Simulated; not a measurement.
# An interface of Ta on Ag, part 2 of 2

Aim: for Ag, strain Ta to the base's plane, then build the interface, and read its line-up and energy.

DFT r2SCAN, scalar-relativistic, plane waves, PAW. Earlier steps stand in the parts before.

### 5 Single point of the strained film

The input, input.yaml:

```yaml
crystal:
  lattice:
    - [2.8722955478, -0.0171936637, 0.4143270272]
    - [-1.4510379235, 2.5132714072, 0.0]
    - [1.7885720352, 1.032632546, 2.8473201123]
  atoms:
    - { symbol: Ta, position: [0.0, 0.0, 0.0] }
basis:
  ecutwfc: 500
kpoints:
  mp_grid: { grid: [12, 12, 14] }
hamiltonian:
  xc: r2scan
scf:
  occupations: { method: gaussian, width: 0.1 }
output:
  forces: true
  stress: true
  eigenvalues: true
```

Launch:

```
$ dft run input.yaml --threads 2 --pin off --max-ram 5120MiB --backend cpu --events-out ev --progress --plain --runs-dir out
```

Standard output, cut to the lines that bear on the results:

```text
Warning: RAYON_NUM_THREADS=2 ignored (pool sized by the plan → 2); use --threads N
[...]
Pseudopotentials: kind: paw
Pseudopotential: Ta, paw, valence charge 13, recommended cutoff 500 eV (meta_gga), Ta.paw
Functional definition: r2SCAN
[...]
Crystal: 1 atoms, lattice volume = 18.000 Å³
Basis set: ecut = 500 eV, 449 PW (Γ), exchange–correlation on 96×96×108 points (64 copies of the dense FFT grid, shifted against one another)
Bands: 11, of which v1, the nominal top of the filled ones, is band 7 counted from 1 (6 counted from 0)
Symmetry: 4 space group operations
Space group: C2/m (ITA 12), of the structure as read, at distance tolerance 2.6e-5 Å
k-points: 554 of 2016
[...]
SCF iter   1: F=—  HF=-9944.191992 eV  |F-HF|=—  |Δ(HF+E_count)|=         —  Δρ=7.70e-3  dr2=3.06e-3  dr2_τ=1.69e-2  ethr=1.77e-3  ⟨swp⟩=5.5  Hψ=36743  notcnv=0
[...]
SCF iter   6: F=-9944.213104 eV  HF=-9944.213104 eV  |F-HF|=5.77e-9  |Δ(HF+E_count)|=   4.70e-8  Δρ=9.88e-6  dr2=7.42e-9  dr2_τ=1.67e-9  ethr=7.69e-10  ⟨swp⟩=6.7  Hψ=28289  notcnv=0
[...]
SCF converged after 6 iterations
Free energy (F): -9944.213104 eV
[...]
E sigma→0 (E₀):  -9944.211380 eV
Entropy (-TS):   -0.003448 eV (-3.448 meV/atom)
Fermi energy:    18.718650 eV
[...]
--- Forces (eV/Å), atoms counted from 1 ---
  atom   1  Ta     0.00000000     0.00000000     0.00000000
[...]
--- Stress (GPa, compression-positive) ---
        0.877294      -9.019284      -0.588869
       -9.019284      11.291866      -0.339984
       -0.588867      -0.339982      -0.060256
  P = ⅓ Tr σ = 4.0363 GPa (40.363 kbar)
--- Band table (eV; the first three rows and the last of 554) ---
  k-point 0: bands = ["-50.3967", "-15.7277", "-15.6557", "-15.5647", "10.2172", "17.7401", "20.5609", "20.5664", "20.8650", "24.3576", "32.7193"]
[...]
```

Wall time 7.5 s (2 threads of Intel Xeon Platinum 8375C at 2.90GHz (Ice Lake), shared host); peak memory 0.51 GiB.

### 6 Building the stack

4 atoms of Ta (111) lie on 4 atoms of Ag (111), repeated as a superlattice. The planes that meet are Ag and Ta at one interface, Ag and Ta at the other. The film continues the base's lattice.

The stack as built. Layers, bottom to top:

```
plane  atoms per cell  height over the lowest (Å)
    1              Ag                        0.00
    2              Ag                        2.37
    3              Ag                        4.74
    4              Ag                        7.11
    5              Ta                        9.53
    6              Ta                       12.00
    7              Ta                       14.46
    8              Ta                       16.93
```

### 7 The interface relaxed

The input, input.yaml:

```yaml
crystal:
  lattice:
    - [2.902075847, 0.0, 0.0]
    - [-1.4510379235, 2.5132714072, 0.0]
    - [14.4865911156, 8.3638372803, 19.3497063566]
  atoms:
    - { symbol: Ag, position: [0.4946811776, 0.2473405888, 0.0258401854] }
    - { symbol: Ag, position: [0.3462965701, 0.173148285, 0.1482986333] }
    - { symbol: Ag, position: [0.1979119626, 0.0989559813, 0.2707570811] }
    - { symbol: Ag, position: [0.0495273551, 0.0247636776, 0.393215529] }
    - { symbol: Ta, position: [0.0495273551, 0.0247636776, 0.518215529] }
    - { symbol: Ta, position: [0.1979119626, 0.0989559813, 0.6457570811] }
    - { symbol: Ta, position: [0.3462965701, 0.173148285, 0.7732986333] }
    - { symbol: Ta, position: [0.4946811776, 0.2473405888, 0.9008401854] }
basis:
  ecutwfc: 500
kpoints:
  mp_grid: { grid: [12, 12, 2] }
hamiltonian:
  xc: r2scan
scf:
  occupations: { method: gaussian, width: 0.1 }
output:
  forces: true
  stress: true
  eigenvalues: true
  populations: true
  write_density: true
  write_potential: true
  elf: true
  volumetric_format: npy
relax:
  adjacent_minimum: "off"
  f_tol: 0.02
  max_steps: 70
  cell: { fix: [a, b, gamma], stress_tol: 0.15 }
```

Launch:

```
$ dft run input.yaml --threads 2 --pin off --max-ram 5120MiB --backend cpu --events-out ev --progress --plain --runs-dir out
```

Standard output:

```text
Warning: RAYON_NUM_THREADS=2 ignored (pool sized by the plan → 2); use --threads N
Engine: dft, x86_64-unknown-linux-gnu
Pseudopotentials: kind: paw
Pseudopotential: Ag, paw, valence charge 19, recommended cutoff 500 eV (meta_gga), Ag.paw
Pseudopotential: Ta, paw, valence charge 13, recommended cutoff 500 eV (meta_gga), Ta.paw
Functional definition: r2SCAN
  parameter k0 = 0.174
  parameter k1 = 0.065
  parameter a1 = 4.9479
  exchange = r2scan_x(k0 = k0, k1 = k1, a1 = a1)
  correlation = r2scan_c
Crystal: 8 atoms, lattice volume = 141.131 Å³
Basis set: ecut = 500 eV, 3551 PW (Γ), exchange–correlation on 96×96×768 points (64 copies of the dense FFT grid, shifted against one another)
Bands: 77, of which v1, the nominal top of the filled ones, is band 64 counted from 1 (63 counted from 0)
Symmetry: 4 space group operations
Space group: C2/m (ITA 12), of the structure as read, at distance tolerance 5.2e-5 Å
k-points: 86 of 288
Non-local potential: Ag, projectors of the file, l = 0: 3, l = 1: 2, l = 2: 2, l = 3: 1
Non-local potential: Ta, projectors of the file, l = 0: 3, l = 1: 2, l = 2: 2, l = 3: 1
PAW form: soft (Blöchl's): semilocal exchange-correlation on the pseudo side does not see the compensation charge
PAW frozen core: Ag, regenerated for the run's functional (the file was generated under x = pbe(κ = 0.804, μ = 0.2195149727645171), c = pbe(β = 0.06672455060314922))
PAW frozen core: Ta, regenerated for the run's functional (the file was generated under x = pbe(κ = 0.804, μ = 0.2195149727645171), c = pbe(β = 0.06672455060314922))
PAW one-centre angular grid: Ag, 590 points (default); XC on 160 Gauss nodes
PAW one-centre angular grid: Ta, 590 points (default); XC on 160 Gauss nodes
Initial density: superposition of atomic densities (neutral atoms: chi_scale 0, normalization atom), corrected by the library's trained network
Initial wavefunctions: pseudopotential atomic-orbital guess
Functional: x = r2scan, c = r2scan; τ floored in thin density (d = 2e-4 eV/Å³)
SCF iter   1: F=—  HF=-70192.117951 eV  |F-HF|=—  |Δ(HF+E_count)|=         —  Δρ=1.28e-2  dr2=7.23e0  dr2_τ=1.03e-1  ethr=1.77e-3  ⟨swp⟩=5.0  Hψ=20452  notcnv=0  defer=95
preconditioner: auto → Kerker (q_TF=auto, 2.684 Å⁻¹)  [metal: Δε(μ)=0.031 eV  Ē_g=6.867 eV  σ=0.100 eV  W_gap=0.17  n_scr=52 (ndim 8)  ℏωp=25.0 eV  f_vac=0.000  D(μ)=4.97/eV (n_scr^D=26)]
SCF iter   2: F=—  HF=-70192.071994 eV  |F-HF|=—  |Δ(HF+E_count)|=   4.60e-2  Δρ=6.71e-3  dr2=2.15e0  dr2_τ=9.33e-3  ethr=1.77e-3  ⟨swp⟩=1.0  Hψ=7655  notcnv=0  defer=118
SCF iter   3: F=—  HF=-70192.053614 eV  |F-HF|=—  |Δ(HF+E_count)|=   1.84e-2  Δρ=2.70e-3  dr2=4.67e-1  dr2_τ=4.84e-3  ethr=1.68e-3  ⟨swp⟩=1.0  Hψ=6129  notcnv=0  defer=119
SCF iter   4: F=—  HF=-70192.044395 eV  |F-HF|=—  |Δ(HF+E_count)|=   9.22e-3  Δρ=1.17e-3  dr2=2.96e-2  dr2_τ=9.34e-5  ethr=3.64e-4  ⟨swp⟩=1.1  Hψ=6567  notcnv=0  defer=295
SCF iter   5: F=—  HF=-70192.043652 eV  |F-HF|=—  |Δ(HF+E_count)|=   7.43e-4  Δρ=5.79e-4  dr2=6.10e-4  dr2_τ=6.09e-5  ethr=2.32e-5  ⟨swp⟩=1.2  Hψ=7240  notcnv=0  defer=430
SCF iter   6: F=—  HF=-70192.043686 eV  |F-HF|=—  |Δ(HF+E_count)|=   3.35e-5  Δρ=1.28e-4  dr2=4.50e-5  dr2_τ=1.72e-6  ethr=4.76e-7  ⟨swp⟩=2.0  Hψ=8900  notcnv=0  defer=431
SCF iter   7: F=—  HF=-70192.043656 eV  |F-HF|=—  |Δ(HF+E_count)|=   3.01e-5  Δρ=5.73e-5  dr2=4.87e-5  dr2_τ=7.15e-7  ethr=3.51e-8  ⟨swp⟩=2.0  Hψ=8927  notcnv=0  defer=431
SCF iter   8: F=—  HF=-70192.043654 eV  |F-HF|=—  |Δ(HF+E_count)|=   1.75e-6  Δρ=2.16e-5  dr2=1.73e-6  dr2_τ=4.46e-8  ethr=3.51e-8  ⟨swp⟩=1.6  Hψ=6328  notcnv=0  defer=431
SCF iter   9: F=—  HF=-70192.043654 eV  |F-HF|=—  |Δ(HF+E_count)|=   7.67e-8  Δρ=9.56e-6  dr2=7.17e-7  dr2_τ=6.94e-9  ethr=1.35e-9  ⟨swp⟩=2.0  Hψ=8821  notcnv=0  defer=431
SCF iter  10: F=-70192.043654 eV  HF=-70192.043654 eV  |F-HF|=3.60e-8  |Δ(HF+E_count)|=   2.82e-8  Δρ=5.16e-6  dr2=5.25e-8  dr2_τ=3.18e-9  ethr=7.81e-11  ⟨swp⟩=12.8  Hψ=45825  notcnv=0
SCF 1 converged in 10 iterations: F = -70192.043654 eV  dr2 = 5.25e-8
relax step   1: F+E_penalty+E_count = -70192.04365407 eV  Δ(F+E_penalty+E_count) = +0.000e0 eV  max|allowed force component| = 3.480e-1 eV/Å  Δτ_max = 0.0000 Å  P = +1.653 GPa  Ω = 141.131 Å³  fix = [a, b, gamma]  reactions: a -1.379, b +5.896 GPa; gamma +4.201 GPa/rad  (10 SCF iters, dr2 threshold 1.00e-7 eV, accepted)
[... from here on, the SCF cycles and remarks between the steps are left out ...]
relax step   2: F+E_penalty+E_count = -70192.07377257 eV  Δ(F+E_penalty+E_count) = -3.012e-2 eV  max|allowed force component| = 6.764e-1 eV/Å  Δτ_max = 0.1943 Å  P = +2.327 GPa  Ω = 141.192 Å³  energy of the carried Pulay correction = -3.044e-5 eV  fix = [a, b, gamma]  reactions: a +0.031, b +5.649 GPa; gamma +3.244 GPa/rad  (9 SCF iters, dr2 threshold 8.00e-7 eV, accepted)
relax step   3: F+E_penalty+E_count = -70192.10520741 eV  Δ(F+E_penalty+E_count) = -3.143e-2 eV  max|allowed force component| = 3.153e-1 eV/Å  Δτ_max = 0.0953 Å  P = +2.560 GPa  Ω = 140.367 Å³  energy of the carried Pulay correction = +3.795e-4 eV  fix = [a, b, gamma]  reactions: a +0.566, b +5.333 GPa; gamma +2.752 GPa/rad  (8 SCF iters, dr2 threshold 8.00e-7 eV, accepted)
relax step   4: F+E_penalty+E_count = -70192.13036607 eV  Δ(F+E_penalty+E_count) = -2.516e-2 eV  max|allowed force component| = 3.835e-2 eV/Å  Δτ_max = 0.0779 Å  P = +1.402 GPa  Ω = 141.284 Å³  energy of the carried Pulay correction = -7.568e-5 eV  fix = [a, b, gamma]  reactions: a -0.654, b +5.040 GPa; gamma +3.288 GPa/rad  (8 SCF iters, dr2 threshold 8.00e-7 eV, accepted)
relax step   5: F+E_penalty+E_count = -70192.12795888 eV  Δ(F+E_penalty+E_count) = +2.407e-3 eV  max|allowed force component| = 1.236e-1 eV/Å  Δτ_max = 0.0386 Å  P = +1.554 GPa  Ω = 141.197 Å³  energy of the carried Pulay correction = -3.243e-5 eV  fix = [a, b, gamma]  (8 SCF iters, dr2 threshold 2.11e-7 eV, rejected (line search))
relax step   6: F+E_penalty+E_count = -70192.13260628 eV  Δ(F+E_penalty+E_count) = -2.240e-3 eV  max|allowed force component| = 3.962e-3 eV/Å  Δτ_max = 0.0193 Å  P = +1.496 GPa  Ω = 141.235 Å³  energy of the carried Pulay correction = -5.135e-5 eV  fix = [a, b, gamma]  reactions: a -0.487, b +4.996 GPa; gamma +3.166 GPa/rad  (10 SCF iters, accepted)
relax step   7: F+E_penalty+E_count = -70192.13281252 eV  Δ(F+E_penalty+E_count) = -2.062e-4 eV  max|allowed force component| = 3.975e-3 eV/Å  Δτ_max = 0.0000 Å  P = +1.497 GPa  Ω = 141.235 Å³  fix = [a, b, gamma]  reactions: a -0.485, b +4.995 GPa; gamma +3.164 GPa/rad  stress off target by 4.16e-2 GPa on what of the cell is left free  SCF on the basis re-selected at this cell (its energy is not comparable with the rows above)  (6 SCF iters)
basis re-selected at this cell: Δ(F+E_penalty+E_count) = -2.062e-4 eV, ΔP = +0.001 GPa vs the last step (what re-selecting the basis moved, of the pressure what is left beyond the Pulay correction that the steps carried, after the strain that the cell walked since its last selection, with what the two solves' SCF thresholds leave and, on support functions, any second-order correction that the steps lacked; it is no measure of the basis error at this ecutwfc). This SCF's stress stands 4.16e-2 GPa from its target on what of the cell is left free (relax.cell.stress_tol is 1.50e-1 GPa) and its largest allowed force component is 3.98e-3 eV/Å (relax.f_tol is 2.00e-2 eV/Å): within both
SCF converged after 6 iterations
Free energy (F): -70192.132813 eV
Harris-Foulkes:  -70192.132813 eV  (|F-HF|=4.37e-11)
Internal energy: -70192.110433 eV  (E = F + TS)
E sigma→0 (E₀):  -70192.121623 eV
Entropy (-TS):   -0.022379 eV (-2.797 meV/atom)
Fermi energy:    17.960152 eV
--- Per-component energies (eV) ---
  E_band       = -1485.151067
  E_kinetic    = 3579.610557
  E_local      = -18295.832251  (includes V_loc(G=0)·N_el)
  E_nonlocal   = 383.279677
  E_hartree    = 8427.846990
  E_xc         = -1532.045926
  E_vxc        = -1941.256008  (∫ρ·V_xc dr)
  E_paw        = -49379.371085  (= ΣΔE_a)
  E_vpaw       = -2187.586405  (= ΣTr[D̂ρ^β])
  E_aug_tail   = 0.000564  (compensation charges beyond the density's cutoff)
  E_vtau       = 120.940349  (kinetic-family band-sum trace: ∫τ·v_τ [+ j·A + Jᵃ·Aᵃ] dr)
  E_ewald      = -13370.536596
  E_core_change = -5.062364  (= ΣΔE_core)
  E_smearing   = -0.022379  (= −TS)
  E_closure    = 0.000000  (closes the sum)
  Σ components = -70192.132813   (vs F -70192.132813, Δ=0.00e0)
--- Forces (eV/Å), atoms counted from 1 ---
  atom   1  Ag    -0.00232809    -0.00134412    -0.00087779
  atom   2  Ag    -0.00137378    -0.00079315     0.00003684
  atom   3  Ag     0.00137378     0.00079315    -0.00003684
  atom   4  Ag     0.00232809     0.00134412     0.00087779
  atom   5  Ta    -0.00397548    -0.00229525     0.00080258
  atom   6  Ta     0.00146409     0.00084529    -0.00141600
  atom   7  Ta    -0.00146409    -0.00084529     0.00141600
  atom   8  Ta     0.00397548     0.00229525    -0.00080258
  max |Σ_I F_I| component: 8.67e-19 eV/Å
--- Stress (GPa, compression-positive) ---
        0.260266      -3.454712       0.001987
       -3.454712       4.249423       0.001147
        0.001987       0.001147      -0.019521
  P = ⅓ Tr σ = 1.4967 GPa (14.967 kbar)
--- Band table (eV; the first three rows and the last of 86) ---
  k-point 0: bands = ["-76.8845", "-76.8845", "-76.6481", "-76.6400", "-51.4154", "-51.4147", "-51.1455", "-51.0838", "-39.5269", "-39.5250", "-39.4128", "-39.4128", "-39.4027", "-39.4027", "-39.3030", "-39.2266", "-39.1961", "-39.1949", "-39.1843", "-39.1831", "-17.7499", "-17.5640", "-17.1056", "-16.7595", "-16.7501", "-16.6992", "-16.6988", "-16.6236", "-16.5257", "-16.4856", "-16.4425", "-16.3873", "9.5607", "10.1366", "10.4319", "11.3322", "11.3434", "11.4332", "11.7485", "12.5357", "12.8302", "12.8321", "12.8325", "12.8462", "12.8463", "12.9825", "12.9827", "12.9993", "13.0020", "13.2698", "13.7287", "13.7356", "13.7857", "13.7886", "14.0527", "14.0609", "14.3921", "14.4853", "14.4885", "15.9735", "17.0390", "17.1733", "17.2176", "18.0374", "18.5164", "18.8260", "18.9837", "19.1989", "19.3429", "19.4257", "19.4849", "19.8822", "20.0853", "21.2613", "21.8048", "22.0913", "22.6477"]
[... 3 lines left out ...]
--- Relaxed structure (6 steps of the walk, 5 accepted, 1 SCFs on fresh bases) ---
  F+E_penalty+E_count = -70192.13281252 eV   max|allowed force component| = 3.975e-3 eV/Å   (the final SCF, on the basis selected at the relaxed cell)
  cell:  # Å, volume = 141.2347 Å³
    - [2.90169080464477, -0.00022230430194941937, -0.0472720481183068]
    - [-1.4510379234951318, 2.51327140720281, -6.865064680628074e-12]
    - [14.168840110198742, 8.180383651780076, 19.059565431010853]
  atoms:
    - { symbol: Ag, position: [0.44352623506407207, 0.22176311753203612, 0.02562561807870978] }
    - { symbol: Ag, position: [0.3296995157458229, 0.16484975787291156, 0.1481093925488689] }
    - { symbol: Ag, position: [0.21450901695417657, 0.10725450847708862, 0.2709463218511311] }
    - { symbol: Ag, position: [0.10068229763592784, 0.05034114881796414, 0.3934300963212902] }
    - { symbol: Ta, position: [-0.022144328808968883, -0.011072164404483997, 0.5196761013155412] }
    - { symbol: Ta, position: [0.17379026017206378, 0.08689513008603278, 0.6462985844444198] }
    - { symbol: Ta, position: [0.37041827252793436, 0.18520913626396718, 0.7727571299555804] }
    - { symbol: Ta, position: [0.5663528615089684, 0.28317643075448506, 0.8993796130844587] }
--- Löwdin populations: 8 sites ---
  site symbol       q [e]
     0     Ag     18.7537
     1     Ag     18.9101
     2     Ag     18.9101
     3     Ag     18.7537
     4     Ta     12.9926
     5     Ta     12.8757
     6     Ta     12.8757
     7     Ta     12.9926
  spilling = 0.007310 (of n_electrons = 128.000000)
```

It took 6.9 min on 2 threads of Intel Xeon Platinum 8375C at 2.90GHz (Ice Lake), shared host; peak memory 1.4 GiB.

Relaxation path:

```
step  energy from step 1 (eV/cell)  largest force component (eV/Å)  pressure (GPa)  volume (Å³)
   1                        0.0000                          0.3480            1.65       141.13
   2                       -0.0301                          0.6764            2.33       141.19
   3                       -0.0616                          0.3153            2.56       140.37
   4                       -0.0867                          0.0384            1.40       141.28
   5                       -0.0843                          0.1236            1.55       141.20
   6                       -0.0890                          0.0040            1.50       141.23
   7                       -0.0892                          0.0040            1.50       141.23
```

Step 1 is the start. Step 7 repeats the geometry before it on a plane-wave basis chosen anew for that cell, so its energy need not be comparable with the rows above. Step 5 was tried and not accepted.

|  | before | after | change |
| --- | --- | --- | --- |
| a (Å) | 2.902 | 2.902 | 0.0 % |
| b (Å) | 2.902 | 2.902 | 0.0 % |
| c (Å) | 25.578 | 25.119 | -1.8 % |
| β (°) | 55.50 | 56.52 | +1.8 % |
| volume (Å³/atom) | 17.64 | 17.65 | +0.1 % |
| shortest distance (Å) | 2.852 | 2.846 | -0.2 % |
| space group (0.01 Å) | C2/m | C2/m | same |

Forces and stress were held to the start's 4 operations: a distortion of lower symmetry was not tested.

Plane-averaged electrostatic potential energy of an electron across the stack, counted from the Fermi level:

(z (Å), V (eV)): (0.00, -7.71), (0.40, -12.21), (0.81, -10.55), (1.21, -4.01), (1.61, 0.67), (2.02, -1.58), (2.42, -8.44), (2.82, -12.28), (3.23, -9.80), (3.43, -6.61), (3.83, -0.24), (4.24, 0.16), (4.64, -5.79), (5.04, -11.49), (5.45, -11.50), (5.85, -5.79), (6.25, 0.18), (6.66, -0.32), (7.06, -6.79), (7.46, -11.95), (7.87, -11.12), (8.27, -5.02), (8.67, -0.08), (9.08, -2.47), (9.48, -10.89), (9.68, -15.91), (10.09, -20.96), (10.49, -14.50), (10.89, -4.79), (11.30, -0.65), (11.70, -4.99), (12.10, -14.81), (12.51, -20.93), (12.91, -15.25), (13.31, -5.38), (13.72, -0.70), (14.12, -4.47), (14.52, -14.08), (14.93, -20.88), (15.33, -15.94), (15.73, -5.95), (15.93, -2.35), (16.34, -1.24), (16.74, -8.21), (17.15, -18.07), (17.55, -20.33), (17.95, -12.05), (18.36, -3.20), (18.76, 0.00), (19.16, -4.22)

Per atom:

```
atom  Löwdin electrons
 Ag1             18.75
 Ag2             18.91
 Ag3             18.91
 Ag4             18.75
 Ta5             12.99
 Ta6             12.88
 Ta7             12.88
 Ta8             12.99
```

The Löwdin counts miss 0.94 of the 128 electrons, which the atomic orbitals do not span, so they are no charges.

Axes a, b and c in the maps are those of this run's conventional cell (a, b, c = 5.027, 2.902, 19.386 Å).

Density in a lattice plane of the grid's cell (edges 5.03 and 19.39 Å, at 0.000 of the third edge), which holds Ag and Ta.

Ten even steps from ' ' (0.10 e/Å³) to '@' (15.37 e/Å³):
```
            
::..        
            
      ::    
      ::    
            
::        ..
            
      ::    
    ..::    
            
        ==%%
            
::::        
==--        
            
    @@==    
            
        ++..
        ++..
```
Columns run along the first of these edges and rows up along the second, over one cell in 6 and 20 even steps from the bottom left corner. Atoms in the plane (fractional): Ag at (0.70, 0.03), Ag at (0.39, 0.15), Ag at (0.08, 0.27), Ag at (0.77, 0.39), Ta at (0.45, 0.52), Ta at (0.97, 0.65), Ta at (0.50, 0.77), Ta at (0.02, 0.90).

ELF in the same plane.

Ten even steps from '0' (0.01) to '9' (0.75):
```
415453
087375
426772
673937
574837
336672
056369
528871
765927
468836
342232
222279
222134
662222
772222
212212
229722
223222
212285
322274
```
Columns run along the first of these edges and rows up along the second, over one cell in 6 and 20 even steps from the bottom left corner. Atoms in the plane (fractional): Ag at (0.70, 0.03), Ag at (0.39, 0.15), Ag at (0.08, 0.27), Ag at (0.77, 0.39), Ta at (0.45, 0.52), Ta at (0.97, 0.65), Ta at (0.50, 0.77), Ta at (0.02, 0.90).

Both are smooth fields of the valence electrons: close to the nuclei they are not physical.

Maxima of ELF outside the ion cores: 0.62 between the atoms, 1.6 Å from Ta.

The plane's vectors are held, so a pressure remains.

### 8 What the interface gives

```
                                      quantity              value
distance across the interface (one of the two)             2.44 Å
  slope of the mean potential in base and film  0.000, 0.000 eV/Å
```

### 9 Summary of results

The summary covers parts 1 to 2.

```
                                quantity                                                                             value
strain of the film in the plane (xx, yy)                                                                    -2.5 %, -2.5 %
               strain energy of the film  -136 meV/atom (negative: the film found a lower structure, or the meshes differ)
```

What this shows: Strained to the base's plane, the film's bulk left its structure, so no offsets or interface energies are read from this stack. Spin-orbit coupling is left out for Ta.
